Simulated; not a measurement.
**ZnPt: energies, forces and stress near the listed structure**

How do energy, forces, pressure and gap of ZnPt change under random distortions, further strains and shifts, distortions that keep the symmetry? Each case is one self-consistent run.

Method: DFT PBE, scalar-relativistic, plane waves, PAW.

1 further run of the same task is left out (set aside as unsound or not needed).

## 1. The system as given

The structure is tetragonal, space group P4/mmm (No. 123). The conventional cell has a = 2.864 Å, b = 2.864 Å, c = 3.510 Å, α = 90.00°, β = 90.00°, γ = 90.00°. Around Zn (site symmetry 4/mmm) lie 8 Pt at 2.68 Å and 4 Zn at 2.86 Å. Pt (site symmetry 4/mmm) has 8 Zn at 2.68 Å and 4 Pt at 2.86 Å as nearest neighbours.

As a file:

```xyz
2
Lattice="2.8640 0.0000 0.0000 0.0000 2.8640 0.0000 0.0000 0.0000 3.5100" Properties=species:S:1:pos:R:3 pbc="T T T"
Zn    1.4320    1.4320    1.7550
Pt    0.0000    0.0000    0.0000
```

The structure comes from the Crystallography Open Database.

## 2. A change within a subgroup

Against the listed cell: strain xx, yy, zz, yz, xz, xy = +0.9, -2.4, -1.8, +0.0, +0.0, -0.6 %.

input.yaml reads:

```yaml
crystal:
  lattice:
    - [2.89083568, -0.01641072, 0.0]
    - [-0.01641072, 2.7964096, 0.0]
    - [0.0, 0.0, 3.4480134]
  atoms:
    - { symbol: Zn, position: [0.5, 0.5, 0.5] }
    - { symbol: Pt, position: [0.0, 0.0, 0.0] }
basis:
  ecutwfc: 420
kpoints:
  mp_grid: { grid: [12, 14, 10] }
hamiltonian:
  xc: pbe
scf:
  occupations: { method: gaussian, width: 0.1 }
output:
  forces: true
  stress: true
  eigenvalues: true
```

Standard output (excerpt; [...] marks lines left out):

```text
Warning: RAYON_NUM_THREADS=1 ignored (pool sized by the plan → 1); use --threads N
[...]
Pseudopotentials: kind: paw
Pseudopotential: Zn, paw, valence charge 12, recommended cutoff 420 eV (normal), Zn.paw
Pseudopotential: Pt, paw, valence charge 18, recommended cutoff 420 eV (normal), Pt.paw
Functional definition: PBE
[...]
Crystal: 2 atoms, lattice volume = 27.873 Å³
Basis set: ecut = 420 eV, 551 PW (Γ), exchange–correlation on 40×40×48 points (8 copies of the dense FFT grid, shifted against one another)
Bands: 19, of which v1, the nominal top of the filled ones, is band 15 counted from 1 (14 counted from 0)
Symmetry: 4 space group operations
Space group: P2/m (ITA 10), of the structure as read, at distance tolerance 3.0e-5 Å
k-points: 516 of 1680
[...]
SCF iter   1: F=—  HF=-15843.118063 eV  |F-HF|=—  |Δ(HF+E_count)|=         —  Δρ=4.57e-3  dr2=4.85e-3  ethr=1.77e-3  ⟨swp⟩=4.9  Hψ=41946  notcnv=0
[...]
SCF iter   6: F=-15843.118115 eV  HF=-15843.118115 eV  |F-HF|=2.01e-9  |Δ(HF+E_count)|=   2.29e-7  Δρ=8.56e-6  dr2=1.26e-8  ethr=3.33e-10  ⟨swp⟩=5.1  Hψ=41295  notcnv=0
[...]
SCF converged after 6 iterations
Free energy (F): -15843.118115 eV
[...]
E sigma→0 (E₀):  -15843.117074 eV
Entropy (-TS):   -0.002081 eV (-1.041 meV/atom)
Fermi energy:    18.729532 eV
[...]
--- Forces (eV/Å), atoms counted from 1 ---
  atom   1  Zn     0.00000000     0.00000000    -0.00000000
  atom   2  Pt    -0.00000000     0.00000000     0.00000000
[...]
--- Stress (GPa, compression-positive) ---
        5.502981       0.745839      -0.000000
        0.745839      13.048294      -0.000000
       -0.000000      -0.000000       9.231652
  P = ⅓ Tr σ = 9.2610 GPa (92.610 kbar)
--- Band table (eV; the first three rows and the last of 516) ---
  k-point 0: bands = ["-79.6013", "-33.8427", "-33.7925", "-33.7410", "8.0472", "10.8348", "10.9020", "11.6697", "11.7600", "11.9596", "13.9860", "14.6621", "17.0835", "17.2669", "17.7292", "21.3267", "26.4881", "27.7031", "28.1254"]
[...]
```

It took 20 s on 1 thread of an Arm CPU, shared host; peak memory 0.49 GiB.

## 3. A distortion that keeps the symmetry

Against the listed cell: strain xx, yy, zz, yz, xz, xy = +3.1, +3.1, +1.6, +0.0, +0.0, +0.0 %.

input.yaml reads:

```yaml
crystal:
  lattice:
    - [2.95304176, 0.0, 0.0]
    - [0.0, 2.95304176, 0.0]
    - [0.0, 0.0, 3.5664759]
  atoms:
    - { symbol: Zn, position: [0.5, 0.5, 0.5] }
    - { symbol: Pt, position: [0.0, 0.0, 0.0] }
basis:
  ecutwfc: 420
kpoints:
  mp_grid: { grid: [14, 14, 12] }
hamiltonian:
  xc: pbe
scf:
  occupations: { method: gaussian, width: 0.1 }
output:
  forces: true
  stress: true
  eigenvalues: true
```

Standard output (excerpt; [...] marks lines left out):

```text
Warning: RAYON_NUM_THREADS=1 ignored (pool sized by the plan → 1); use --threads N
[...]
Pseudopotentials: kind: paw
Pseudopotential: Zn, paw, valence charge 12, recommended cutoff 420 eV (normal), Zn.paw
Pseudopotential: Pt, paw, valence charge 18, recommended cutoff 420 eV (normal), Pt.paw
Functional definition: PBE
[...]
Crystal: 2 atoms, lattice volume = 31.101 Å³
Basis set: ecut = 420 eV, 599 PW (Γ), exchange–correlation on 40×40×48 points (8 copies of the dense FFT grid, shifted against one another)
Bands: 19, of which v1, the nominal top of the filled ones, is band 15 counted from 1 (14 counted from 0)
Symmetry: 16 space group operations
Space group: P4/mmm (ITA 123), of the structure as read, at distance tolerance 3.1e-5 Å
k-points: 252 of 2352
[...]
SCF iter   1: F=—  HF=-15843.104789 eV  |F-HF|=—  |Δ(HF+E_count)|=         —  Δρ=4.65e-3  dr2=5.51e-3  ethr=1.77e-3  ⟨swp⟩=5.0  Hψ=20563  notcnv=0
[...]
SCF iter   7: F=-15843.104769 eV  HF=-15843.104769 eV  |F-HF|=1.40e-8  |Δ(HF+E_count)|=   7.28e-8  Δρ=5.80e-6  dr2=8.49e-9  ethr=3.33e-10  ⟨swp⟩=4.4  Hψ=16763  notcnv=0
[...]
SCF converged after 7 iterations
Free energy (F): -15843.104769 eV
[...]
E sigma→0 (E₀):  -15843.103534 eV
Entropy (-TS):   -0.002470 eV (-1.235 meV/atom)
Fermi energy:    16.215500 eV
[...]
--- Forces (eV/Å), atoms counted from 1 ---
  atom   1  Zn     0.00000000    -0.00000000    -0.00000000
  atom   2  Pt    -0.00000000     0.00000000     0.00000000
[...]
--- Stress (GPa, compression-positive) ---
       -9.928951      -0.000000      -0.000000
       -0.000000      -9.928951      -0.000000
       -0.000000      -0.000000      -8.569623
  P = ⅓ Tr σ = -9.4758 GPa (-94.758 kbar)
--- Band table (eV; the first three rows and the last of 252) ---
  k-point 0: bands = ["-81.8298", "-36.0496", "-36.0098", "-36.0098", "6.5313", "8.8694", "8.8735", "9.4754", "9.4754", "9.6435", "12.0637", "12.5479", "14.7582", "14.7582", "15.2366", "18.8988", "24.1326", "24.1326", "24.4839"]
[...]
```

Wall time 11 s (1 thread of an Arm CPU, shared host); peak memory 0.4 GiB.

## 4. Random moves and strain, cell strained

The change: strain xx, yy, zz, yz, xz, xy = +4.0, +2.8, +7.9, +0.2, +0.5, -0.7 %; atoms moved by 0.06 Å root mean square, at most 0.06 Å.

input.yaml reads:

```yaml
crystal:
  lattice:
    - [2.97844544, -0.02067808, 0.01555152]
    - [-0.02067808, 2.94470752, 0.00532704]
    - [0.0190593, 0.0065286, 3.7875357]
  atoms:
    - { symbol: Zn, position: [0.4901256983, 0.5001396648, 0.4849230769] }
    - { symbol: Pt, position: [0.0098743017, -0.0001396648, 0.0150769231] }
basis:
  ecutwfc: 420
kpoints:
  mp_grid: { grid: [12, 12, 10] }
hamiltonian:
  xc: pbe
scf:
  occupations: { method: gaussian, width: 0.1 }
output:
  forces: true
  stress: true
  eigenvalues: true
  populations: true
```

Standard output (excerpt; [...] marks lines left out):

```text
Warning: RAYON_NUM_THREADS=1 ignored (pool sized by the plan → 1); use --threads N
[...]
Pseudopotentials: kind: paw
Pseudopotential: Zn, paw, valence charge 12, recommended cutoff 420 eV (normal), Zn.paw
Pseudopotential: Pt, paw, valence charge 18, recommended cutoff 420 eV (normal), Pt.paw
Functional definition: PBE
[...]
Crystal: 2 atoms, lattice volume = 33.217 Å³
Basis set: ecut = 420 eV, 633 PW (Γ), exchange–correlation on 40×40×54 points (8 copies of the dense FFT grid, shifted against one another)
Bands: 19, of which v1, the nominal top of the filled ones, is band 15 counted from 1 (14 counted from 0)
Symmetry: 1 space group operations
Space group: P1 (ITA 1), of the structure as read, at distance tolerance 3.2e-5 Å
k-points: 724 of 1440 (time reversal used)
[...]
SCF converged after 6 iterations
Free energy (F): -15842.911848 eV
[...]
E sigma→0 (E₀):  -15842.910402 eV
Entropy (-TS):   -0.002893 eV (-1.446 meV/atom)
Fermi energy:    14.786043 eV
[...]
--- Forces (eV/Å), atoms counted from 1 ---
  atom   1  Zn     0.07616381    -0.00132721     0.28587906
  atom   2  Pt    -0.07615285     0.00132674    -0.28584996
[...]
--- Stress (GPa, compression-positive) ---
      -15.302201       0.438382       0.153932
        0.438382     -13.749433      -0.129595
        0.153932      -0.129595     -16.303786
  P = ⅓ Tr σ = -15.1185 GPa (-151.185 kbar)
--- Band table (eV; the first three rows and the last of 724) ---
  k-point 0: bands = ["-83.0340", "-37.2636", "-37.2068", "-37.1950", "5.6995", "7.6645", "7.7021", "8.1934", "8.2216", "8.3544", "10.8662", "11.2781", "13.4464", "13.5097", "14.0583", "16.8191", "21.5345", "22.9825", "23.3464"]
[...]
--- Löwdin populations: 2 sites ---
  site symbol       q [e]
     0     Zn     11.1068
     1     Pt     18.4367
  spilling = 0.015216 (of n_electrons = 30.000000)
```

Run time: 77 s. Hardware: 1 thread of an Arm CPU, shared host; peak memory 0.68 GiB.

Per atom:

```csv
atom,Löwdin electrons
Zn1,11.11
Pt2,18.44
```

The Löwdin counts miss 0.46 of the 30 electrons, which the atomic orbitals do not span, so they are no charges.

Sizes of the forces (eV/Å): Zn1 0.30, Pt2 0.30.

## 5. A change within the space group

The change: strain xx, yy, zz, yz, xz, xy = -2.4, -2.4, -0.9, +0.0, +0.0, +0.0 %.

input.yaml reads:

```yaml
crystal:
  lattice:
    - [2.79546448, 0.0, 0.0]
    - [0.0, 2.79546448, 0.0]
    - [0.0, 0.0, 3.4786557]
  atoms:
    - { symbol: Zn, position: [0.5, 0.5, 0.5] }
    - { symbol: Pt, position: [0.0, 0.0, 0.0] }
basis:
  ecutwfc: 420
kpoints:
  mp_grid: { grid: [14, 14, 12] }
hamiltonian:
  xc: pbe
scf:
  occupations: { method: gaussian, width: 0.1 }
output:
  forces: true
  stress: true
  eigenvalues: true
  populations: true
```

Standard output (excerpt; [...] marks lines left out):

```text
Warning: RAYON_NUM_THREADS=1 ignored (pool sized by the plan → 1); use --threads N
[...]
Pseudopotentials: kind: paw
Pseudopotential: Zn, paw, valence charge 12, recommended cutoff 420 eV (normal), Zn.paw
Pseudopotential: Pt, paw, valence charge 18, recommended cutoff 420 eV (normal), Pt.paw
Functional definition: PBE
[...]
Crystal: 2 atoms, lattice volume = 27.184 Å³
Basis set: ecut = 420 eV, 543 PW (Γ), exchange–correlation on 40×40×48 points (8 copies of the dense FFT grid, shifted against one another)
Bands: 19, of which v1, the nominal top of the filled ones, is band 15 counted from 1 (14 counted from 0)
Symmetry: 16 space group operations
Space group: P4/mmm (ITA 123), of the structure as read, at distance tolerance 3.0e-5 Å
k-points: 252 of 2352
[...]
SCF iter   1: F=—  HF=-15843.077106 eV  |F-HF|=—  |Δ(HF+E_count)|=         —  Δρ=4.71e-3  dr2=4.97e-3  ethr=1.77e-3  ⟨swp⟩=4.9  Hψ=20435  notcnv=0
[...]
SCF converged after 6 iterations
Free energy (F): -15843.077129 eV
[...]
E sigma→0 (E₀):  -15843.076118 eV
Entropy (-TS):   -0.002021 eV (-1.011 meV/atom)
Fermi energy:    19.305967 eV
[...]
--- Forces (eV/Å), atoms counted from 1 ---
  atom   1  Zn     0.00000000    -0.00000000     0.00000000
  atom   2  Pt     0.00000000     0.00000000     0.00000000
[...]
--- Stress (GPa, compression-positive) ---
       15.860827       0.000000       0.000000
        0.000000      15.860827       0.000000
        0.000000       0.000000      13.617038
  P = ⅓ Tr σ = 15.1129 GPa (151.129 kbar)
--- Band table (eV; the first three rows and the last of 252) ---
  k-point 0: bands = ["-79.0573", "-33.3118", "-33.2074", "-33.2074", "8.4204", "11.2885", "11.3805", "12.2572", "12.2572", "12.5366", "14.3957", "15.1126", "17.7799", "17.7799", "18.4223", "21.5244", "28.1044", "28.1044", "28.5864"]
[...]
--- Löwdin populations: 2 sites ---
  site symbol       q [e]
     0     Zn     11.0609
     1     Pt     18.4452
  spilling = 0.016464 (of n_electrons = 30.000000)
```

It took 13 s on 1 thread of an Arm CPU, shared host; peak memory 0.37 GiB.

By site:

```csv
atom,Löwdin electrons
Zn1,11.06
Pt2,18.45
```

The Löwdin counts miss 0.49 of the 30 electrons, which the atomic orbitals do not span, so they are no charges.

[end of part 1 of 2]
